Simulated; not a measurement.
# Cu on a two-dimensional sheet of Te₂Mo: a probe moved over the surface at fixed height

A grid of calculations on Cu on a two-dimensional sheet of Te₂Mo (3 atoms of substrate and one adsorbate in a 1 × 1 cell), to see where the energy is lowest and how it rises around there.

Method: DFT PBE+D3(BJ), scalar-relativistic, plane waves, PAW.

5 further runs of the same task are left out: 5 set aside as unsound or not needed. Runs told in other sessions of the task aren't counted.

**1. Starting point**

Symmetry: P6_3/mmc, No. 194, hexagonal system. The conventional cell has a = 3.496 Å, b = 3.496 Å, c = 13.703 Å, α = 90.00°, β = 90.00°, γ = 120.00°. Around Te (site symmetry 3m) lie 3 Mo at 2.72 Å. Mo (site symmetry -6m2) has 6 Te at 2.72 Å in its first shell of neighbours.

As a file:

```
Te Mo
1.0
     3.49649    0.00000    0.00000
    -1.74824    3.02805    0.00000
     0.00000    0.00000   13.70321
Te Mo
4 2
Cartesian
  0.0000 2.0187 8.4599
  1.7482 1.0093 1.6083
  0.0000 2.0187 12.0949
  1.7482 1.0093 5.2433
  0.0000 2.0187 3.4258
  1.7482 1.0093 10.2774
```

It is the result of an earlier relaxation at this level (volume 24.18 Å³/atom; gap on the mesh: 0.68 eV).

**2. The clean substrate in the cell of the map**

The cell repeats along c, and a dipole correction in the vacuum removes the field between the copies.

Input file input.yaml:

```yaml
crystal:
  lattice:
    - [3.5038814607, 0.0, 0.0]
    - [-1.7519407303, 3.0344503568, 0.0]
    - [0.0, 0.0, 20.9338598484]
  atoms:
    - { symbol: Te, position: [0.3333333333, 0.6666666667, 0.1910779966] }
    - { symbol: Mo, position: [0.6666666667, 0.3333333333, 0.277871829] }
    - { symbol: Te, position: [0.3333333333, 0.6666666667, 0.3646656615] }
basis:
  ecutwfc: 420
kpoints:
  mp_grid: { grid: [9, 9, 1] }
hamiltonian:
  xc: pbe
  pseudopotentials: { kind: paw, paw: { folder: soft_1 } }
  dispersion: d3bj
scf:
  occupations: { method: gaussian, width: 0.05 }
output:
  forces: true
  eigenvalues: true
efield:
  axis: 3
  dipole_correction: true
  ramp_width: 0.04
```

Run with:

```console
dft run input.yaml --threads 1 --pin off --max-ram 3072MiB --backend cpu --events-out ev --progress --plain --runs-dir out
```

Standard output:

```text
[... 35 lines left out ...]
SCF 1 converged in 10 iterations: F = -18918.143826 eV  dr2 = 7.01e-9
SCF converged after 10 iterations
Free energy (F): -18918.143826 eV
Harris-Foulkes:  -18918.143826 eV  (|F-HF|=9.60e-10)
Internal energy: -18918.143826 eV  (E = F + TS)
E sigma→0 (E₀):  -18918.143826 eV
Fermi energy:    1.539935 eV
Dipole field:    D = 0.000002 V/Å  (p = 0.000002 e·Å, saw-weighted, corrected)
Work function:   Φ+ = 4.2301 eV   Φ− = 4.2301 eV
Levels:          The Fermi level and band energies are counted from a zero that moves with the ramp; work functions are not
--- Per-component energies (eV) ---
  E_band       = -1094.307275
  E_kinetic    = 767.818760
  E_local      = -37807.790763  (includes V_loc(G=0)·N_el)
  E_nonlocal   = 282.606247
  E_hartree    = 18520.562748
  E_xc         = -420.928551
  E_vxc        = -423.344529  (∫ρ·V_xc dr)
  E_paw        = -12556.337292  (= ΣΔE_a)
  E_vpaw       = -954.721379  (= ΣTr[D̂ρ^β])
  E_aug_tail   = 0.000232  (compensation charges beyond the density's cutoff)
  E_efield     = 0.000000  (sawtooth field / dipole correction)
  E_vefield    = 0.000000  (∫n·V_field dr)
  E_ewald      = 12297.128478
  E_disp       = -1.203685  (pairwise vdW)
  E_smearing   = -0.000000  (= −TS)
  E_closure    = -0.000000  (closes the sum)
  Σ components = -18918.143826   (vs F -18918.143826, Δ=0.00e0)
--- Forces (eV/Å), atoms counted from 1 ---
  atom   1  Te    -0.00000000    -0.00000000    -0.00033421
  atom   2  Mo     0.00000000     0.00000000    -0.00000846
  atom   3  Te     0.00000000     0.00000000     0.00032357
  max |Σ_I F_I| component: 1.91e-5 eV/Å
--- Band table (eV; the first three rows and the last of 12) ---
  k-point 0: bands = ["-59.7128", "-35.5940", "-35.5940", "-35.5837", "-35.5837", "-35.5217", "-35.5217", "-35.5109", "-35.5109", "-35.4982", "-35.4899", "-33.8824", "-33.7161", "-33.7161", "-11.7620", "-10.8399", "-4.1070", "-0.9258", "-0.6509", "-0.6509", "0.1260", "0.1260", "0.3638", "4.1444", "4.1444", "4.4181", "4.4181", "5.0705"]
  k-point 1: bands = ["-59.7116", "-35.5929", "-35.5911", "-35.5855", "-35.5811", "-35.5228", "-35.5223", "-35.5144", "-35.5112", "-35.4970", "-35.4885", "-33.8740", "-33.7332", "-33.7193", "-11.5869", "-10.7164", "-3.9160", "-1.1913", "-1.0299", "-0.5065", "-0.0963", "0.1907", "0.3569", "3.5087", "3.5145", "4.0544", "4.2734", "5.3296"]
  k-point 2: bands = ["-59.7087", "-35.5909", "-35.5901", "-35.5837", "-35.5745", "-35.5254", "-35.5237", "-35.5225", "-35.5118", "-35.4943", "-35.4848", "-33.8530", "-33.7761", "-33.7274", "-11.0912", "-10.3683", "-3.4380", "-1.9748", "-1.8253", "-0.5765", "-0.1385", "-0.1190", "0.1820", "2.5337", "3.1365", "3.3447", "4.4929", "5.8472"]
  k-point 11: bands = ["-59.7018", "-35.5974", "-35.5752", "-35.5712", "-35.5706", "-35.5423", "-35.5316", "-35.5171", "-35.5167", "-35.4906", "-35.4766", "-33.8335", "-33.8032", "-33.7916", "-9.3540", "-9.1755", "-3.6435", "-3.4987", "-2.9255", "-2.0911", "-1.9842", "-0.8590", "0.9452", "2.1347", "2.7580", "3.5487", "5.1062", "6.0773"]
```

It took 6 s on 1 thread of AMD EPYC 7R13 (Zen 3), shared host; peak memory 0.46 GiB.

Read from this run: gap on the mesh 1.19 eV; ionisation potential 4.82 eV; electron affinity 3.64 eV.

**3. Setting up the map**

Atoms count from 1 in the order of the input.

Cu is moved over the surface cell at a fixed height above a rigid substrate; the origin of the map has the adsorbate above Te3; the height is held at 2.50 Å.

First coordinate, position of Cu4 along the first surface vector, from above Te3: 6 values from 0.000 to 0.833, periodic. Second coordinate, position of Cu4 along the second surface vector, from above Te3: 6 values from 0.000 to 0.833, periodic.

Nothing else is relaxed. Points are written as (first, second).

The two vectors of the plane (Å): (3.504, 0.000, 0.000); (-1.752, 3.034, 0.000).

Of the runs on the grid, 8 are shown in the steps below; the others differ only in the two coordinates.

**4. Grid point (0/6, 0/6) of the map's two axes**

Changes to input.yaml since step 2:

```diff
@@ -9,2 +9,3 @@
     - { symbol: Te, position: [0.3333333333, 0.6666666667, 0.3646656615] }
+    - { symbol: Cu, position: [0.3333333333, 0.6666666667, 0.4840894093], spin: 1.0 }
 basis:
@@ -22,2 +23,5 @@
   eigenvalues: true
+  populations: true
+magnetization:
+  spin_polarized: true
 efield:
```

Run with:

```console
dft run input.yaml --threads 1 --pin off --max-ram 3072MiB --backend cpu --events-out ev --progress --plain --runs-dir out
```

Standard output, cut to the lines that bear on the results:

```text
Warning: RAYON_NUM_THREADS=1 ignored (pool sized by the plan → 1); use --threads N
[...]
Pseudopotentials: kind: paw
Pseudopotential: Te, paw, valence charge 16, recommended cutoff 420 eV (normal), <dir>
Pseudopotential: Mo, paw, valence charge 14, recommended cutoff 420 eV (normal), <dir>
Pseudopotential: Cu, paw, valence charge 19, recommended cutoff 420 eV (normal), <dir>
Functional definition: PBE
[...]
Crystal: 4 atoms, lattice volume = 222.576 Å³
Basis set: ecut = 420 eV, 4299 PW (Γ), exchange–correlation on 48×48×288 points (8 copies of the dense FFT grid, shifted against one another)
Bands: 40, of which v1, the nominal top of the filled ones, is band 33 counted from 1 (32 counted from 0)
Symmetry: 6 space group operations
k-points: 12 of 81 (time reversal used)
[...]
Starting moments: Σ|m| = 1 μB on 1 of 4 sites
[...]
WARN: the starting moments were not kept: the SCF closed with an absolute magnetisation of 7.1e-6 μB, where they sum to 1 μB in size (1 site). That is at most 0.1 of that sum. Measured as dr2_m measures the in/out step, that magnetisation stands 1.7e-11 eV from none, at or under the [...]
Per-site moments (μB) at R_I (Å): [(1.292543894737e-7, 1.121638203626861), (-1.4325818885482376e-6, 1.121638203626861), (1.5230660280300452e-7, 1.0312499995940452), (1.2480471631500752e-6, 1.0312499995940452)]
Free energy (F): -25541.682104 eV
[...]
E sigma→0 (E₀):  -25541.681003 eV
Entropy (-TS):   -0.002202 eV (-0.550 meV/atom)
Fermi energy:    2.424091 eV
Dipole field:    D = -0.030905 V/Å  (p = -0.038014 e·Å, saw-weighted, corrected)
Work function:   Φ+ = 4.9503 eV   Φ− = 4.3033 eV
Levels:          The Fermi level and band energies are counted from a zero that moves with the ramp; work functions are not
[...]
--- Forces (eV/Å), atoms counted from 1 ---
  atom   1  Te     0.00000000     0.00000000     0.00231991
  atom   2  Mo     0.00000000    -0.00000000     0.00057057
  atom   3  Te    -0.00000000     0.00000000    -0.16091722
  atom   4  Cu     0.00000000     0.00000000     0.15802692
[...]
--- Band table (eV; the first three rows and the last of 24) ---
[...]
--- Löwdin populations: 4 sites ---
  site symbol       q [e]    m [muB]
     0     Te     15.8459     0.0000
     1     Mo     14.1129    -0.0000
     2     Te     15.8833     0.0000
     3     Cu     18.8656    -0.0000
  spilling = 0.004497 (of n_electrons = 65.000000)
```

Run time: 27 s. Hardware: 1 thread of AMD EPYC 7R13 (Zen 3), shared host; peak memory 0.56 GiB.

This gives work function 4.95 eV (top face), 4.30 eV (bottom face); dipole along +c -0.038 e·Å per cell.

**5. Point (0/6, 2/6) of the map's two axes**

Changes to input.yaml since step 4:

```diff
@@ -9,3 +9,3 @@
     - { symbol: Te, position: [0.3333333333, 0.6666666667, 0.3646656615] }
-    - { symbol: Cu, position: [0.3333333333, 0.6666666667, 0.4840894093], spin: 1.0 }
+    - { symbol: Cu, position: [0.3333333333, 1.0, 0.4840894093], spin: 1.0 }
 basis:
```

Run with:

```console
dft run input.yaml --threads 1 --pin off --max-ram 3072MiB --backend cpu --events-out ev --progress --plain --runs-dir out
```

Standard output, cut to the lines that bear on the results:

```text
Warning: RAYON_NUM_THREADS=1 ignored (pool sized by the plan → 1); use --threads N
[...]
Pseudopotentials: kind: paw
Pseudopotential: Te, paw, valence charge 16, recommended cutoff 420 eV (normal), <dir>
Pseudopotential: Mo, paw, valence charge 14, recommended cutoff 420 eV (normal), <dir>
Pseudopotential: Cu, paw, valence charge 19, recommended cutoff 420 eV (normal), <dir>
Functional definition: PBE
[...]
Crystal: 4 atoms, lattice volume = 222.576 Å³
Basis set: ecut = 420 eV, 4299 PW (Γ), exchange–correlation on 48×48×288 points (8 copies of the dense FFT grid, shifted against one another)
Bands: 40, of which v1, the nominal top of the filled ones, is band 33 counted from 1 (32 counted from 0)
Symmetry: 1 space group operations
k-points: 41 of 81 (time reversal used)
[...]
Starting moments: Σ|m| = 1 μB on 1 of 4 sites
[...]
WARN: the starting moments were not kept: the SCF closed with an absolute magnetisation of 9.7e-6 μB, where they sum to 1 μB in size (1 site). That is at most 0.1 of that sum. Measured as dr2_m measures the in/out step, that magnetisation stands 8.0e-12 eV from none, at or under the [...]
Per-site moments (μB) at R_I (Å): [(9.076239353422419e-7, 1.1216382035631902), (-3.978110897711041e-6, 1.1216382035631902), (7.598383439500957e-7, 1.1216382041401987), (-2.722048209957457e-7, 1.1382407899966995)]
Free energy (F): -25541.606781 eV
[...]
E sigma→0 (E₀):  -25541.605916 eV
Entropy (-TS):   -0.001728 eV (-0.432 meV/atom)
Fermi energy:    2.334037 eV
Dipole field:    D = -0.024283 V/Å  (p = -0.029869 e·Å, saw-weighted, corrected)
Work function:   Φ+ = 4.9458 eV   Φ− = 4.4374 eV
Levels:          The Fermi level and band energies are counted from a zero that moves with the ramp; work functions are not
[...]
--- Forces (eV/Å), atoms counted from 1 ---
  atom   1  Te    -0.00258282    -0.00574917     0.01127209
  atom   2  Mo     0.05934200     0.05626496    -0.16745432
  atom   3  Te    -0.10123518     0.07395470     0.42266416
  atom   4  Cu     0.04447672    -0.12447170    -0.26647436
[...]
--- Band table (eV; the first three rows and the last of 82) ---
[...]
--- Löwdin populations: 4 sites ---
  site symbol       q [e]    m [muB]
     0     Te     15.8441     0.0000
     1     Mo     14.1082    -0.0000
     2     Te     15.9023     0.0000
     3     Cu     18.8688    -0.0000
  spilling = 0.004255 (of n_electrons = 65.000000)
```

It took 86 s on 1 thread of AMD EPYC 7R13 (Zen 3), shared host; peak memory 0.81 GiB.

Read from this run: work function 4.95 eV (top face), 4.44 eV (bottom face); dipole along +c -0.030 e·Å per cell.

**6. Changed: ecutwfc 51.4 Ry**

Changes to input.yaml since step 5:

```diff
@@ -11,3 +11,3 @@
 basis:
-  ecutwfc: 420
+  ecutwfc: "51.4 Ry"
 kpoints:
@@ -23,3 +23,2 @@
   eigenvalues: true
-  populations: true
 magnetization:
```

Run with:

```console
dft run input.yaml --threads 1 --pin off --max-ram 3072MiB --backend cpu --events-out ev --progress --plain --runs-dir out
```

Standard output, cut to the lines that bear on the results:

```text
Warning: RAYON_NUM_THREADS=1 ignored (pool sized by the plan → 1); use --threads N
[...]
Pseudopotentials: kind: paw
Pseudopotential: Te, paw, valence charge 16, recommended cutoff 420 eV (normal), <dir>
Pseudopotential: Mo, paw, valence charge 14, recommended cutoff 420 eV (normal), <dir>
Pseudopotential: Cu, paw, valence charge 19, recommended cutoff 420 eV (normal), <dir>
Functional definition: PBE
[...]
Crystal: 4 atoms, lattice volume = 222.576 Å³
Basis set: ecut = 699.3326265218916 eV, 9337 PW (Γ), exchange–correlation on 64×64×384 points (8 copies of the dense FFT grid, shifted against one another)
Bands: 40, of which v1, the nominal top of the filled ones, is band 33 counted from 1 (32 counted from 0)
Symmetry: 1 space group operations
k-points: 41 of 81 (time reversal used)
[...]
Starting moments: Σ|m| = 1 μB on 1 of 4 sites
[...]
WARN: the starting moments were not kept: the SCF closed with an absolute magnetisation of 6.9e-6 μB, where they sum to 1 μB in size (1 site). That is at most 0.1 of that sum. Measured as dr2_m measures the in/out step, that magnetisation stands 4.0e-12 eV from none, at or under the [...]
SCF converged after 20 iterations
Magnetization: -0.0000 μB (32.5000 up, 32.5000 down)
Absolute magnetization: 0.0000 μB (∫|ρ↑−ρ↓|, with the PAW one-centre terms)
Spin contamination: 0.0000 ħ² per cell (⟨S²⟩ above its minimum at these occupations)
Per-site moments (μB) at R_I (Å): [(6.522441605556473e-7, 1.1216382035631902), (-2.7959133146783637e-6, 1.1216382035631902), (5.288427947012982e-7, 1.1216382041401987), (-4.007963604036357e-7, 1.1382407899966995)]
Free energy (F): -25541.615099 eV
[...]
E sigma→0 (E₀):  -25541.614236 eV
Entropy (-TS):   -0.001726 eV (-0.431 meV/atom)
Fermi energy:    2.334472 eV
Dipole field:    D = -0.024236 V/Å  (p = -0.029811 e·Å, saw-weighted, corrected)
Work function:   Φ+ = 4.9441 eV   Φ− = 4.4368 eV
Levels:          The Fermi level and band energies are counted from a zero that moves with the ramp; work functions are not
[...]
--- Forces (eV/Å), atoms counted from 1 ---
  atom   1  Te    -0.00258070    -0.00574527     0.01312786
  atom   2  Mo     0.05926952     0.05624826    -0.16755390
  atom   3  Te    -0.10118033     0.07396347     0.42064884
  atom   4  Cu     0.04449193    -0.12446745    -0.26622319
[...]
--- Band table (eV; the first three rows and the last of 82) ---
[...]
```

It took 2.7 min on 1 thread of AMD EPYC 7R13 (Zen 3), shared host; peak memory 1.4 GiB.

```csv
run,ending,energy change,gap (eV),force (eV/Å),cycles,time
step 5,converged,0,0.00,0.44,20,86 s
variant,converged,-2.1 meV/atom,0.00,0.44,20,2.7 min
```

Changing the cutoff moves the energy by -2.1 meV/atom. More plane waves (699.333 against 420 eV) lower the energy, so the reference carries at least that much basis error. Cost: 2.7 min against 86 s.

**7. Point (2/6, 4/6) of the map's two axes**

Changes to input.yaml since step 5:

```diff
@@ -9,3 +9,3 @@
     - { symbol: Te, position: [0.3333333333, 0.6666666667, 0.3646656615] }
-    - { symbol: Cu, position: [0.3333333333, 1.0, 0.4840894093], spin: 1.0 }
+    - { symbol: Cu, position: [0.6666666667, 1.3333333333, 0.4840894093], spin: 1.0 }
 basis:
```

Run with:

```console
dft run input.yaml --threads 1 --pin off --max-ram 3072MiB --backend cpu --events-out ev --progress --plain --runs-dir out
```

Standard output, cut to the lines that bear on the results:

```text
Warning: RAYON_NUM_THREADS=1 ignored (pool sized by the plan → 1); use --threads N
[...]
Pseudopotentials: kind: paw
Pseudopotential: Te, paw, valence charge 16, recommended cutoff 420 eV (normal), <dir>
Pseudopotential: Mo, paw, valence charge 14, recommended cutoff 420 eV (normal), <dir>
Pseudopotential: Cu, paw, valence charge 19, recommended cutoff 420 eV (normal), <dir>
Functional definition: PBE
[...]
Crystal: 4 atoms, lattice volume = 222.576 Å³
Basis set: ecut = 420 eV, 4299 PW (Γ), exchange–correlation on 48×48×288 points (8 copies of the dense FFT grid, shifted against one another)
Bands: 40, of which v1, the nominal top of the filled ones, is band 33 counted from 1 (32 counted from 0)
Symmetry: 6 space group operations
k-points: 12 of 81 (time reversal used)
[...]
Starting moments: Σ|m| = 1 μB on 1 of 4 sites
[...]
WARN: the starting moments were not kept: the SCF closed with an absolute magnetisation of 1.8e-5 μB, where they sum to 1 μB in size (1 site). That is at most 0.1 of that sum. Measured as dr2_m measures the in/out step, that magnetisation stands 2.7e-11 eV from none, at or under the [...]
Per-site moments (μB) at R_I (Å): [(1.5773154983944218e-6, 1.121638203626861), (-7.566485238939425e-6, 1.121638203626861), (1.357564443922631e-6, 1.12163820420387), (-2.1676772032085095e-6, 1.3265832672178866)]
Free energy (F): -25541.500060 eV
[...]
E sigma→0 (E₀):  -25541.498761 eV
Entropy (-TS):   -0.002598 eV (-0.649 meV/atom)
Fermi energy:    2.219737 eV
Dipole field:    D = -0.019849 V/Å  (p = -0.024415 e·Å, saw-weighted, corrected)
Work function:   Φ+ = 5.0066 eV   Φ− = 4.5911 eV
Levels:          The Fermi level and band energies are counted from a zero that moves with the ramp; work functions are not
[...]
--- Forces (eV/Å), atoms counted from 1 ---
  atom   1  Te     0.00000000    -0.00000000     0.00241692
  atom   2  Mo     0.00000000     0.00000000    -0.20272484
  atom   3  Te    -0.00000000    -0.00000000     0.37481318
  atom   4  Cu    -0.00000000    -0.00000000    -0.17450824
[...]
--- Band table (eV; the first three rows and the last of 24) ---
[...]
--- Löwdin populations: 4 sites ---
  site symbol       q [e]    m [muB]
     0     Te     15.8439     0.0000
     1     Mo     14.1045    -0.0000
     2     Te     15.9267     0.0000
     3     Cu     18.8553    -0.0000
  spilling = 0.004147 (of n_electrons = 65.000000)
```

Wall time 26 s (1 thread of AMD EPYC 7R13 (Zen 3), shared host); peak memory 0.57 GiB.

This gives work function 5.01 eV (top face), 4.59 eV (bottom face); dipole along +c -0.024 e·Å per cell.

**8. The run at (4/6, 2/6) of the map's two axes**

Changes to input.yaml since step 7:

```diff
@@ -9,3 +9,3 @@
     - { symbol: Te, position: [0.3333333333, 0.6666666667, 0.3646656615] }
-    - { symbol: Cu, position: [0.6666666667, 1.3333333333, 0.4840894093], spin: 1.0 }
+    - { symbol: Cu, position: [1.0, 1.0, 0.4840894093], spin: 1.0 }
 basis:
```

Run with:

```console
dft run input.yaml --threads 1 --pin off --max-ram 3072MiB --backend cpu --events-out ev --progress --plain --runs-dir out
```

Standard output, cut to the lines that bear on the results:

```text
[...]
WARN: the starting moments were not kept: the SCF closed with an absolute magnetisation of 1.5e-5 μB, where they sum to 1 μB in size (1 site). That is at most 0.1 of that sum. Measured as dr2_m measures the in/out step, that magnetisation stands 1.5e-11 eV from none, at or under the [...]
SCF converged after 18 iterations
Magnetization: 0.0000 μB (32.5000 up, 32.5000 down)
Absolute magnetization: 0.0000 μB (∫|ρ↑−ρ↓|, with the PAW one-centre terms)
Spin contamination: 0.0000 ħ² per cell (⟨S²⟩ above its minimum at these occupations)
Per-site moments (μB) at R_I (Å): [(1.6097268236995385e-6, 1.121638203626861), (-5.197961173715013e-6, 1.121638203626861), (1.371669024664162e-6, 1.12163820420387), (1.1229702744592236e-6, 1.3265832672178866)]
Free energy (F): -25541.549191 eV
[...]
E sigma→0 (E₀):  -25541.547901 eV
Entropy (-TS):   -0.002579 eV (-0.645 meV/atom)
Fermi energy:    2.228840 eV
Dipole field:    D = -0.021068 V/Å  (p = -0.025914 e·Å, saw-weighted, corrected)
Work function:   Φ+ = 5.0008 eV   Φ− = 4.5598 eV
Levels:          The Fermi level and band energies are counted from a zero that moves with the ramp; work functions are not
[...]
--- Forces (eV/Å), atoms counted from 1 ---
  atom   1  Te     0.00000000     0.00000000     0.02245022
  atom   2  Mo     0.00000000     0.00000000    -0.30464649
  atom   3  Te     0.00000000     0.00000000     0.50647197
  atom   4  Cu    -0.00000000     0.00000000    -0.22424746
[...]
--- Band table (eV; the first three rows and the last of 24) ---
[...]
--- Löwdin populations: 4 sites ---
  site symbol       q [e]    m [muB]
     0     Te     15.8425     0.0000
     1     Mo     14.1062    -0.0000
     2     Te     15.9062     0.0000
     3     Cu     18.8770     0.0000
  spilling = 0.004125 (of n_electrons = 65.000000)
```

It took 24 s on 1 thread of AMD EPYC 7R13 (Zen 3), shared host; peak memory 0.56 GiB.

Read from this run: work function 5.00 eV (top face), 4.56 eV (bottom face); dipole along +c -0.026 e·Å per cell.

[end of part 1 of 2]
